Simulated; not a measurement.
**BiPd: stress in a strained cell**

Aim: deform BiPd (zz strain of +2 %) and compute stress, forces and field gradients with LAPW, PAW and all-electron datasets made for the crystal.

Computed with an electronic-structure code (DFT PBEsol, scalar-relativistic, unless a step's input says otherwise).

### Step 1. The starting structure

Symmetry: P6_3/mmc, No. 194, hexagonal system. The conventional cell has a = 4.230 Å, b = 4.230 Å, c = 5.690 Å, α = 90.00°, β = 90.00°, γ = 120.00°. Bi (site symmetry -6m2) is surrounded by 6 Pd at 2.83 Å. Around Pd (site symmetry -3m) lie 6 Bi at 2.83 Å and 2 Pd at 2.84 Å.

As a file:

```cif
data_structure
_symmetry_space_group_name_H-M 'P 1'
_symmetry_Int_Tables_number 1
_cell_length_a 4.2300
_cell_length_b 4.2300
_cell_length_c 5.6900
_cell_angle_alpha 90.000
_cell_angle_beta 90.000
_cell_angle_gamma 120.000
_cell_volume 88.17
loop_
_atom_site_label
_atom_site_type_symbol
_atom_site_fract_x
_atom_site_fract_y
_atom_site_fract_z
_atom_site_occupancy
Bi1 Bi 0.33333 0.66667 0.25000 1
Bi2 Bi 0.66667 0.33333 0.75000 1
Pd1 Pd 0.00000 0.00000 0.00000 1
Pd2 Pd 0.00000 0.00000 0.50000 1
```

Atoms are numbered in the order of the input: Bi1, Bi2, Pd3, Pd4.

### Step 2. After the deformation

Space group P6_3/mmc before, P6_3/mmc after.

### Step 3. Full-potential LAPW

The input, input.yaml:

```yaml
crystal:
  lattice:
    - [4.2300011007, 0.0, 0.0]
    - [-2.1150005504, 3.6632884113, 0.0]
    - [0.0, 0.0, 5.8038]
  atoms:
    - { symbol: Bi, position: [0.3333333333, 0.6666666667, 0.25] }
    - { symbol: Bi, position: [0.6666666667, 0.3333333333, 0.75] }
    - { symbol: Pd, position: [0.0, 0.0, 0.0] }
    - { symbol: Pd, position: [0.0, 0.0, 0.5] }
kpoints:
  mp_grid: { grid: [9, 9, 6] }
  band_path:
    path:
      - [0.0, 0.0, 0.0]
      - [0.5, 0.0, 0.0]
      - [0.3333333333, 0.3333333333, 0.0]
      - [0.0, 0.0, 0.0]
      - [0.0, 0.0, 0.5]
      - [0.5, 0.0, 0.5]
      - [0.3333333333, 0.3333333333, 0.5]
      - [0.0, 0.0, 0.5]
      - [0.5, 0.0, 0.5]
    npoints: 5
scf:
  occupations: { method: fermi_dirac, width: 0.03 }
hamiltonian:
  xc: pbesol
  pseudopotentials: { kind: all_electron, lapw: { basis_error: 0.0005 } }
output:
  forces: true
  stress: true
  eigenvalues: true
```

Started as:

```sh
dft run input.yaml --threads 1 --pin off --max-ram 4096MiB --backend cpu --events-out ev --progress --plain --runs-dir out
```

The log of the run, shortened:

```text
LAPW: plane waves up to 8.449 Å⁻¹, error target 5.0e-4 eV per atom; small_component_spin mean_spin; Pd in spheres of 1.408 Å, 28 of its electrons in bands, Dirac shells []; Bi in spheres of 1.433 Å, 37 of its electrons in bands, Dirac shells []
[...]
Pseudopotentials: kind: all_electron
Pseudopotential: Bi, LAPW, valence charge 37, Koelling and Harmon's equation, gaussian nucleus
Pseudopotential: Pd, LAPW, valence charge 28, Koelling and Harmon's equation, gaussian nucleus
Functional definition: PBEsol
[...]
Crystal: 4 atoms, lattice volume = 89.934 Å³
Basis set: ecut = 271.95939059209746 eV, 915 PW (Γ), exchange–correlation at level 2
Bands: 78, of which v1, the nominal top of the filled ones, is band 65 counted from 1 (64 counted from 0)
Symmetry: 24 space group operations
Space group: P63/mmc (ITA 194), of the structure as read, at distance tolerance 4.5e-5 Å
k-points: 48 of 486
[...]
SCF iter   1: F=—  HF=-1445588.660875 eV  |F-HF|=—  |Δ(HF+E_count)|=         —  Δρ=5.34e-2  dr2=4.38e0  ethr=3.36e-3  ⟨swp⟩=2.0  Hψ=22277  notcnv=0
[...]
the basis was enlarged: its passes take 498.9 KiB over the memory plan, 1 of 1 planned eigensolver slots
[...]
SCF iter   8: F=-1445585.183918 eV  HF=-1445585.183918 eV  |F-HF|=1.40e-9  |Δ(HF+E_count)|=   3.75e-7  Δρ=4.08e-6  dr2=1.35e-8  ethr=3.20e-10  ⟨swp⟩=3.0  Hψ=10991  notcnv=0
[...]
NSCF: frozen V_eff on 41 k-points
SCF converged after 8 iterations
Free energy (F): -1445585.183918 eV
[...]
E sigma→0 (E₀):  -1445585.179962 eV
Entropy (-TS):   -0.007912 eV (-1.978 meV/atom)
Fermi energy:    17.937586 eV
[...]
--- Forces (eV/Å), atoms counted from 1 ---
  atom   1  Bi     0.00000000    -0.00000000     0.00000000
  atom   2  Bi    -0.00000000     0.00000000     0.00000000
  atom   3  Pd     0.00000000    -0.00000000     0.00000000
  atom   4  Pd    -0.00000000    -0.00000000     0.00000000
[...]
--- Stress (GPa, compression-positive) ---
       -1.171708       0.000000       0.000000
        0.000000      -1.171708       0.000000
        0.000000       0.000000      -2.896329
  P = ⅓ Tr σ = -1.7466 GPa (-17.466 kbar)
--- Band table (eV; the first three rows and the last of 48) ---
[...]
```

Wall time 1.9 min (1 thread of Arm Neoverse V1, shared host); peak memory 0.85 GiB.

Read from it: pressure -1.75 GPa; no gap.

### Step 4. PAW on the default files

The input, input.yaml:

```yaml
crystal:
  lattice:
    - [4.2300011007, 0.0, 0.0]
    - [-2.1150005504, 3.6632884113, 0.0]
    - [0.0, 0.0, 5.8038]
  atoms:
    - { symbol: Bi, position: [0.3333333333, 0.6666666667, 0.25] }
    - { symbol: Bi, position: [0.6666666667, 0.3333333333, 0.75] }
    - { symbol: Pd, position: [0.0, 0.0, 0.0] }
    - { symbol: Pd, position: [0.0, 0.0, 0.5] }
kpoints:
  mp_grid: { grid: [9, 9, 6] }
scf:
  occupations: { method: fermi_dirac, width: 0.03 }
hamiltonian:
  xc: pbesol
  pseudopotentials: { kind: paw }
output:
  forces: true
  stress: true
  eigenvalues: true
  efg: { contact_densities: true }
```

Started as:

```sh
dft run input.yaml --threads 1 --pin off --max-ram 4096MiB --backend cpu --events-out ev --progress --plain --runs-dir out
```

The log of the run, shortened:

```text
Pd, Bi: output.efg is read without spin–orbit coupling, which moves field gradients at and beside such atoms by some per cent and up to a factor of two; PAW files take it under magnetization.noncollinear and magnetization.spin_orbit
[...]
Pseudopotentials: kind: paw
Pseudopotential: Bi, paw, valence charge 15, recommended cutoff 420 eV (normal)
Pseudopotential: Pd, paw, valence charge 18, recommended cutoff 420 eV (normal)
[... 1 set-up line as earlier in the session ...]
[...]
Crystal: 4 atoms, lattice volume = 89.934 Å³
Basis set: ecut = 420 eV, 1741 PW (Γ), exchange–correlation on 60×60×80 points (8 copies of the dense FFT grid, shifted against one another)
Bands: 40, of which v1, the nominal top of the filled ones, is band 33 counted from 1 (32 counted from 0)
[... 2 set-up lines as earlier in the session ...]
k-points: 48 of 486
[...]
--- Stress (GPa, compression-positive) ---
       -1.176771       0.000000       0.000000
        0.000000      -1.176771       0.000000
        0.000000       0.000000      -2.891843
  P = ⅓ Tr σ = -1.7485 GPa (-17.485 kbar)
--- PAW observables at the nuclei: V_zz in 10²¹ V/m², potentials from the cell's mean, atoms counted from 1 ---
  atom   1  Bi V_zz =    +5.742452   η = 0.0000   by run symmetry: allowed
            electrostatic potential = -17835.299569 V   contact ρ = 17883770.127425 e/Å³
  atom   2  Bi V_zz =    +5.742452   η = 0.0000   by run symmetry: allowed
            electrostatic potential = -17835.299569 V   contact ρ = 17883770.127425 e/Å³
  atom   3  Pd V_zz =    -4.654159   η = 0.0000   by run symmetry: allowed
            electrostatic potential = -7251.765918 V   contact ρ = 864340.503851 e/Å³
  atom   4  Pd V_zz =    -4.654159   η = 0.0000   by run symmetry: allowed
            electrostatic potential = -7251.765918 V   contact ρ = 864340.503851 e/Å³
--- Band table (eV; the first three rows and the last of 48) ---
[...]
```

Run time: 10 s. Hardware: 1 thread of Arm Neoverse V1, shared host; peak memory 0.49 GiB.

Result: pressure -1.75 GPa; no gap; Vzz Bi1 5.74 (η = 0.00), Pd3 -4.65 (η = 0.00) (10²¹ V/m²).

### Step 5. Datasets made for this crystal

input.yaml, as its differences from that of step 4:

```diff
@@ -16,3 +16,3 @@
   xc: pbesol
-  pseudopotentials: { kind: paw }
+  pseudopotentials: { kind: all_electron, datasets: crystal }
 output:
```

Started as:

```sh
dft run input.yaml --threads 1 --pin off --max-ram 4096MiB --backend cpu --events-out ev --progress --plain --runs-dir out
```

The log of the run, shortened:

```text
[...]
band count auto-derived: 31 (N_el = 50.0; filled up to band 25; 30 by the electrons, moments and atoms)
Pd, Bi: output.efg is read without spin–orbit coupling, which moves field gradients at and beside such atoms by some per cent and up to a factor of two; PAW files take it under magnetization.noncollinear and magnetization.spin_orbit
[...]
[... 1 set-up line as earlier in the session ...]
Pseudopotential: Bi, paw, valence charge 15, recommended cutoff 260 eV (normal), Koelling and Harmon's equation, gaussian nucleus
Pseudopotential: Pd, paw, valence charge 18, recommended cutoff 260 eV (normal), Koelling and Harmon's equation, gaussian nucleus
[... 1 set-up line as earlier in the session ...]
[...]
Crystal: 4 atoms, lattice volume = 89.934 Å³
Basis set: ecut = 260 eV, 891 PW (Γ), exchange–correlation on 48×48×64 points (8 copies of the dense FFT grid, shifted against one another)
[...]
       -1.170964       0.000000       0.000000
        0.000000      -1.170964       0.000000
        0.000000       0.000000      -2.895580
  P = ⅓ Tr σ = -1.7458 GPa (-17.458 kbar)
  It holds what live shells' own plane waves past their cutoff add
--- PAW observables at the nuclei: V_zz in 10²¹ V/m², potentials from the cell's mean, atoms counted from 1 ---
  atom   1  Bi V_zz =    +5.809806   η = 0.0000   by run symmetry: allowed
            electrostatic potential = -17832.076489 V   contact ρ = 17870925.645887 e/Å³
  atom   2  Bi V_zz =    +5.809806   η = 0.0000   by run symmetry: allowed
            electrostatic potential = -17832.076489 V   contact ρ = 17870925.645887 e/Å³
  atom   3  Pd V_zz =    -4.548278   η = 0.0000   by run symmetry: allowed
            electrostatic potential = -7249.922691 V   contact ρ = 864342.798812 e/Å³
  atom   4  Pd V_zz =    -4.548278   η = 0.0000   by run symmetry: allowed
            electrostatic potential = -7249.922691 V   contact ρ = 864342.798812 e/Å³
--- Band table (eV; the first three rows and the last of 48) ---
[...]
```

Run time: 23 s. Hardware: 1 thread of Arm Neoverse V1, shared host; peak memory 0.76 GiB.

In short: pressure -1.75 GPa; no gap; Vzz Bi1 5.81 (η = 0.00), Pd3 -4.55 (η = 0.00) (10²¹ V/m²).

### Step 6. Stress and forces compared

Stress (GPa, compression positive):

```csv
method,xx,yy,zz,yz,xz,xy
LAPW,-1.17,-1.17,-2.90,0.00,0.00,0.00
PAW,-1.18,-1.18,-2.89,0.00,0.00,0.00
crystal datasets,-1.17,-1.17,-2.90,0.00,0.00,0.00
```

| method | pressure (GPa) | Vzz Bi1 (10²¹ V/m²) | Vzz Pd3 (10²¹ V/m²) | SCF cycles, by the record's count |
| --- | --- | --- | --- | --- |
| LAPW | -1.75 | – | – | 8 |
| PAW | -1.75 | 5.74 | -4.65 | 6 |
| crystal datasets | -1.75 | 5.81 | -4.55 | 11 |

### Step 7. Summary of results

| quantity | value |
| --- | --- |
| pressure | LAPW -1.75, PAW -1.75, crystal datasets -1.75 GPa |
| largest shear or deviatoric stress (LAPW) | 1.15 GPa |

What this shows: The largest part of the stress beyond the pressure is 1.15 GPa in size, in the zz component; the atoms are carried along and not relaxed. No run of the undeformed cell stands beside it, so pressure and stress hold what the given cell had before the change, as far as its symmetry allows. PAW: stress within 0.01 GPa of LAPW. Crystal datasets: stress within 0.01 GPa of LAPW. Spin-orbit coupling is left out, though the cell holds Bi; in elements this heavy it can shift bands and gaps by tenths of an eV.
